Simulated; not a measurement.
# CH3BBr2O: one molecule under many settings

How do the results and run time of CH3BBr2O respond when the settings are drawn wide?

Computed with an electronic-structure code, Gaussian basis. Level: the settings change from run to run.

### 1 The relaxed structure

The geometry comes from an earlier relaxation with PBE0-D4 in a triple-zeta def2 set; it is a stationary point, not always the lowest conformer.

8 atoms, charge 0, spin multiplicity 1.

Atoms are counted from 1 here; the program's logs count them from 0.

Bond lengths: C1–O2 1.418 Å, C1–H6 1.090 Å, C1–H7 1.090 Å, C1–H8 1.091 Å, O2–B3 1.326 Å, B3–Br4 1.915 Å, B3–Br5 1.928 Å. Angles: O2–C1–H6 108.0°, O2–C1–H7 108.2°, O2–C1–H8 111.5°, H6–C1–H7 109.3°, H6–C1–H8 110.0°, H7–C1–H8 109.9°, C1–O2–B3 127.2°, O2–B3–Br4 117.8°, O2–B3–Br5 123.5°, Br4–B3–Br5 118.7°.

### 2 B3LYP/STO-3G

This run has charge -1, multiplicity 2, atoms shaken by 0.15 Å, D3(BJ) dispersion, the search for lower states set to off.

The input, in.yaml:

```yaml
crystal:
  periodic: [false, false, false]
  atoms:
    - {symbol: C, position_ang: [-0.882870, -0.526085, -0.774458]}
    - {symbol: O, position_ang: [0.028198, -0.388019, 0.345561]}
    - {symbol: B, position_ang: [1.054528, 0.490137, 0.589491]}
    - {symbol: Br, position_ang: [2.727964, -0.008294, 1.979123]}
    - {symbol: Br, position_ang: [1.109179, 2.004010, -0.131838]}
    - {symbol: H, position_ang: [-0.969067, -1.860642, -1.486136]}
    - {symbol: H, position_ang: [-1.906737, -0.591154, 0.138945]}
    - {symbol: H, position_ang: [-0.963736, 0.363077, -0.725732]}
basis:
  gaussian: {orbitals: STO-3G}
total_charge: -1
magnetization: {spin_polarized: true, initial_magnetization: 1}
hamiltonian: {xc: {name: B3LYP}, dispersion: d3bj}
scf: {lower_state_search: off}
```

Run with:

```bash
$ dft run in.yaml --threads 2 --pin off --events-out ev --progress --plain --max-ram 32768MiB --backend cpu
```

The program printed:

```text
Functional definition: B3LYP
  name "B3LYP"
  cite "Stephens, Devlin, Chabalowski & Frisch, J. Phys. Chem. 98, 11623 (1994) doi:10.1021/j100096a001"
  cite "Becke, Phys. Rev. A 38, 3098 (1988) doi:10.1103/PhysRevA.38.3098"
  cite "Lee, Yang & Parr, Phys. Rev. B 37, 785 (1988) doi:10.1103/PhysRevB.37.785"
  cite "Vosko, Wilk & Nusair, Can. J. Phys. 58, 1200 (1980) doi:10.1139/p80-159"
  parameter a0 = 0.2
  parameter ax = 0.72
  parameter ac = 0.81
  exchange = (1 - a0 - ax)*slater_x + ax*b88_x + a0*exact_x
  correlation = (1 - ac)*vwn_rpa_c + ac*lyp_c
these checks for a lower state are left out or cut short: stability, starts, cluster_reference, orbital_swaps, neighbouring_geometries, increment
612 factors; integrals over basis functions are off by at most 3.8e-5 eV
mean field evaluation 1: about -142306.1881 eV, gradient 1.9e1 eV
mean field evaluation 2: about -142296.5114 eV, gradient 3.9e1 eV
mean field evaluation 4: about -142311.0509 eV, gradient 1.5e0 eV
mean field evaluation 8: about -142311.0820 eV, gradient 3.7e-1 eV
mean field evaluation 16: about -142311.0836 eV, gradient 8.8e-5 eV
mean field -142311.08356511 eV, -5229.8358591007 hartree, gradient 1.9e-6 eV, S^2 0.770778; 0 other end points of the search recorded, 0 dependent functions left out
reference -142311.08373910 eV, -5229.8358654948 hartree; 47, 46 occupied and 7, 8 virtual orbitals, 612 factors
Total energy: -142311.46312034 eV, -5229.8498074981 hartree
Checks for a lower state left out: stability, starts, cluster_reference, orbital_swaps, neighbouring_geometries, increment
```

It took 1.7 s on 2 threads, shared host.

⟨S²⟩ 0.771.

### 3 BLYP/def2-SVP

Options: charge +1, multiplicity 2, finite nuclei, D4 dispersion.

The input, in.yaml:

```yaml
crystal:
  periodic: [false, false, false]
  atoms:
    - {symbol: C, position_ang: [-0.944860, -0.532536, -0.461608]}
    - {symbol: O, position_ang: [0.184347, -0.547574, 0.395157]}
    - {symbol: B, position_ang: [1.069391, 0.423711, 0.571202]}
    - {symbol: Br, position_ang: [2.500305, 0.116416, 1.806786]}
    - {symbol: Br, position_ang: [0.987663, 2.116040, -0.347964]}
    - {symbol: H, position_ang: [-0.866211, -1.384875, -1.136664]}
    - {symbol: H, position_ang: [-1.839081, -0.641507, 0.152727]}
    - {symbol: H, position_ang: [-0.999454, 0.393225, -1.035435]}
basis:
  gaussian: {orbitals: def2-SVP, nuclear_model: gaussian}
total_charge: 1
magnetization: {spin_polarized: true, initial_magnetization: 1}
hamiltonian: {xc: {name: BLYP}, dispersion: d4}
```

Launched as before.

The program printed:

```text
Functional definition: BLYP
  name "BLYP"
  cite "Becke, Phys. Rev. A 38, 3098 (1988) doi:10.1103/PhysRevA.38.3098"
  cite "Lee, Yang & Parr, Phys. Rev. B 37, 785 (1988) doi:10.1103/PhysRevB.37.785"
  parameter beta = 0.0042
  parameter a = 0.04918
  parameter b = 0.132
  parameter c = 0.2533
  parameter d = 0.349
  exchange = b88_x(beta = beta)
  correlation = lyp_c(a = a, b = b, c = c, d = d)
1319 factors; their error is unknown
mean field evaluation 1: about -143858.3068 eV, gradient 6.1e1 eV
mean field evaluation 2: about -143709.4125 eV, gradient 1.5e2 eV
mean field evaluation 4: about -143869.2521 eV, gradient 2.9e1 eV
mean field evaluation 8: about -143874.8238 eV, gradient 4.1e0 eV
mean field evaluation 16: about -143874.9607 eV, gradient 1.5e0 eV
mean field evaluation 32: about -143874.8541 eV, gradient 1.8e-6 eV
mean field evaluation 64: about -143874.6344 eV, gradient 2.3e0 eV
mean field -143874.85413778 eV, -5287.3033676848 hartree, gradient 1.8e-6 eV, S^2 0.751095; 10 other end points of the search recorded, 0 dependent functions left out
reference -143874.85448154 eV, -5287.3033803177 hartree; 46, 45 occupied and 75, 76 virtual orbitals, 1319 factors
Total energy: -143875.28687323 eV, -5287.3192704190 hartree
```

It took 16 s on 2 threads, shared host.

⟨S²⟩ 0.751.

### 4 r2SCANh/cc-pVTZ-DK

Options: unrestricted orbitals, atoms shaken by 0.15 Å, a point charge of 1.00 e beside it, D3(BJ) with three-body dispersion.

The input, in.yaml:

```yaml
crystal:
  periodic: [false, false, false]
  atoms:
    - {symbol: C, position_ang: [-0.994589, -0.573163, -0.700859]}
    - {symbol: O, position_ang: [-0.016736, -0.514118, 0.223047]}
    - {symbol: B, position_ang: [1.002298, 0.242956, 0.640454]}
    - {symbol: Br, position_ang: [2.387055, 0.201078, 1.862121]}
    - {symbol: Br, position_ang: [0.886261, 1.896254, -0.418667]}
    - {symbol: H, position_ang: [-0.817844, -1.543965, -0.524650]}
    - {symbol: H, position_ang: [-1.646300, -0.423710, 0.280020]}
    - {symbol: H, position_ang: [-1.012514, 0.505761, -1.153221]}
basis:
  gaussian: {orbitals: cc-pVTZ-DK, point_charges: [{charge: 1.00, position_ang: [6.244, -0.075, 0.483]}]}
magnetization: {spin_polarized: true, initial_magnetization: 0}
hamiltonian: {xc: {name: r2SCANh}, dispersion: d3bjatm}
```

The command is unchanged.

The program printed:

```text
Functional definition: r2SCANh
  name "r2SCANh"
  cite "Bursch, Neugebauer, Ehlert & Grimme, J. Chem. Phys. 156, 134105 (2022) doi:10.1063/5.0086040"
  cite "Furness, Kaplan, Ning, Perdew & Sun, J. Phys. Chem. Lett. 11, 8208 (2020) doi:10.1021/acs.jpclett.0c02405"
  cite "Furness, Kaplan, Ning, Perdew & Sun, J. Phys. Chem. Lett. 11, 9248 (2020) doi:10.1021/acs.jpclett.0c03077"
  parent r2scan
  parameter a = 0.1
  parameter k0 = 0.174
  parameter k1 = 0.065
  parameter a1 = 4.9479
  exchange = (1 - a)*r2scan_x(k0 = k0, k1 = k1, a1 = a1) + a*exact_x
  correlation = r2scan_c
1485 factors; their error is unknown
mean field evaluation 1: about -145643.0617 eV, gradient 3.8e1 eV
mean field evaluation 2: about -145622.7265 eV, gradient 7.9e1 eV
mean field evaluation 4: about -145648.5485 eV, gradient 4.5e0 eV
mean field evaluation 8: about -145648.6422 eV, gradient 1.5e-1 eV
mean field evaluation 16: about -145648.8591 eV, gradient 3.2e-4 eV
mean field -145648.85909447 eV, -5352.4968473792 hartree, gradient 5.2e-5 eV, S^2 0.000000; 0 other end points of the search recorded, 0 dependent functions left out
reference -145648.85910545 eV, -5352.4968477827 hartree; 46, 46 occupied and 172, 172 virtual orbitals, 1485 factors
Total energy: -145648.92074961 eV, -5352.4991131637 hartree
Relativity: scalar
```

Run time: 23 s. Hardware: 2 threads, shared host; peak memory 1.1 GiB.

⟨S²⟩ 0.000.

### 5 LC-wPBE/cc-pVTZ-DK

The input, in.yaml:

```yaml
crystal:
  periodic: [false, false, false]
  atoms:
    - {symbol: C, position_ang: [-0.944860, -0.532536, -0.461608]}
    - {symbol: O, position_ang: [0.184347, -0.547574, 0.395157]}
    - {symbol: B, position_ang: [1.069391, 0.423711, 0.571202]}
    - {symbol: Br, position_ang: [2.500305, 0.116416, 1.806786]}
    - {symbol: Br, position_ang: [0.987663, 2.116040, -0.347964]}
    - {symbol: H, position_ang: [-0.866211, -1.384875, -1.136664]}
    - {symbol: H, position_ang: [-1.839081, -0.641507, 0.152727]}
    - {symbol: H, position_ang: [-0.999454, 0.393225, -1.035435]}
basis:
  gaussian: {orbitals: cc-pVTZ-DK}
hamiltonian: {xc: {name: LC-wPBE}}
```

Same command.

The program printed:

```text
Functional definition: LC-wPBE
  name "LC-wPBE"
  cite "Vydrov & Scuseria, J. Chem. Phys. 125, 234109 (2006) doi:10.1063/1.2409292"
  cite "Heyd & Scuseria, J. Chem. Phys. 120, 7274 (2004) doi:10.1063/1.1668634"
  cite "Ernzerhof & Perdew, J. Chem. Phys. 109, 3313 (1998) doi:10.1063/1.476928"
  cite "Perdew, Burke & Ernzerhof, Phys. Rev. Lett. 77, 3865 (1996) doi:10.1103/PhysRevLett.77.3865"
  parent pbe
  parameter omega = 0.4/bohr
  exchange = pbe_x_sr(omega) + exact_x_lr(omega)
  correlation = pbe_c
1479 factors; their error is unknown
393 factors; integrals over basis functions are off by at most 4.5e-5 eV
mean field evaluation 1: about -145634.7894 eV, gradient 4.1e1 eV
mean field evaluation 2: about -145634.7072 eV, gradient 4.5e1 eV
mean field evaluation 4: about -145637.7553 eV, gradient 1.6e0 eV
mean field evaluation 8: about -145637.7620 eV, gradient 4.3e-2 eV
mean field evaluation 16: about -145637.7379 eV, gradient 3.6e-5 eV
mean field -145637.73786509 eV, -5352.0881497377 hartree, gradient 3.6e-5 eV, S^2 0.000000; 0 other end points of the search recorded, 0 dependent functions left out
reference -145637.73786509 eV, -5352.0881497379 hartree; 46, 46 occupied and 172, 172 virtual orbitals, 1479 factors
Total energy: -145637.73786509 eV, -5352.0881497379 hartree
Relativity: scalar
```

It took 7 s on 2 threads, shared host.

### 6 r2SCAN50/def2-TZVPP

Options: D3(BJ) with three-body dispersion, relativity set to scalar.

in.yaml: that of step 5 with these lines changed.

```diff
@@ -12,3 +12,4 @@
 basis:
-  gaussian: {orbitals: cc-pVTZ-DK}
-hamiltonian: {xc: {name: LC-wPBE}}
+  gaussian: {orbitals: def2-TZVPP}
+hamiltonian: {xc: {name: r2SCAN50}, dispersion: d3bjatm, pseudopotentials: {relativity: scalar}}
+output: {forces: true}
```

Same command.

The program printed:

```text
Functional definition: r2SCAN50
  name "r2SCAN50"
  cite "Bursch, Neugebauer, Ehlert & Grimme, J. Chem. Phys. 156, 134105 (2022) doi:10.1063/5.0086040"
  cite "Furness, Kaplan, Ning, Perdew & Sun, J. Phys. Chem. Lett. 11, 8208 (2020) doi:10.1021/acs.jpclett.0c02405"
  cite "Furness, Kaplan, Ning, Perdew & Sun, J. Phys. Chem. Lett. 11, 9248 (2020) doi:10.1021/acs.jpclett.0c03077"
  parent r2scan
  parameter a = 0.5
  parameter k0 = 0.174
  parameter k1 = 0.065
  parameter a1 = 4.9479
  exchange = (1 - a)*r2scan_x(k0 = k0, k1 = k1, a1 = a1) + a*exact_x
  correlation = r2scan_c
1694 factors; their error is unknown
mean field evaluation 1: about -145246.7067 eV, gradient 3.8e1 eV
mean field evaluation 2: about -145246.1977 eV, gradient 4.3e1 eV
mean field evaluation 4: about -145249.4707 eV, gradient 1.6e0 eV
mean field evaluation 8: about -145249.4751 eV, gradient 6.6e-2 eV
mean field evaluation 16: about -145251.3022 eV, gradient 6.5e-4 eV
mean field -145251.30216622 eV, -5337.8868997400 hartree, gradient 4.3e-5 eV, S^2 0.000000; 0 other end points of the search recorded, 0 dependent functions left out
the calculation of the forces begins
reference -145251.30217271 eV, -5337.8868999782 hartree; 46, 46 occupied and 185, 185 virtual orbitals, 1694 factors
Total energy: -145251.37800038 eV, -5337.8896865938 hartree
Relativity: scalar
Atom 0 at    -0.944860    -0.532536    -0.461608 Å, force     0.044802    -0.007008     0.039073 eV/Å
Atom 1 at     0.184347    -0.547574     0.395157 Å, force     0.104606     0.531488    -0.190347 eV/Å
Atom 2 at     1.069391     0.423711     0.571202 Å, force    -0.215279    -0.264163    -0.028795 eV/Å
Atom 3 at     2.500305     0.116416     1.806786 Å, force    -0.297110     0.078947    -0.264181 eV/Å
Atom 4 at     0.987663     2.116040    -0.347964 Å, force     0.014161    -0.359033     0.192850 eV/Å
Atom 5 at    -0.866211    -1.384875    -1.136664 Å, force    -0.007383     0.289269     0.234164 eV/Å
Atom 6 at    -1.839081    -0.641507     0.152727 Å, force     0.314445     0.042553    -0.193005 eV/Å
Atom 7 at    -0.999454     0.393225    -1.035435 Å, force     0.041757    -0.312051     0.210242 eV/Å
Dipole moment:    -0.446417    -0.136017    -0.266724 e Å
```

Wall time 16 s (2 threads, shared host); peak memory 0.87 GiB.

Largest force 0.574 eV/Å, dipole 2.58 D.

(Continued in part 2 of 2.)
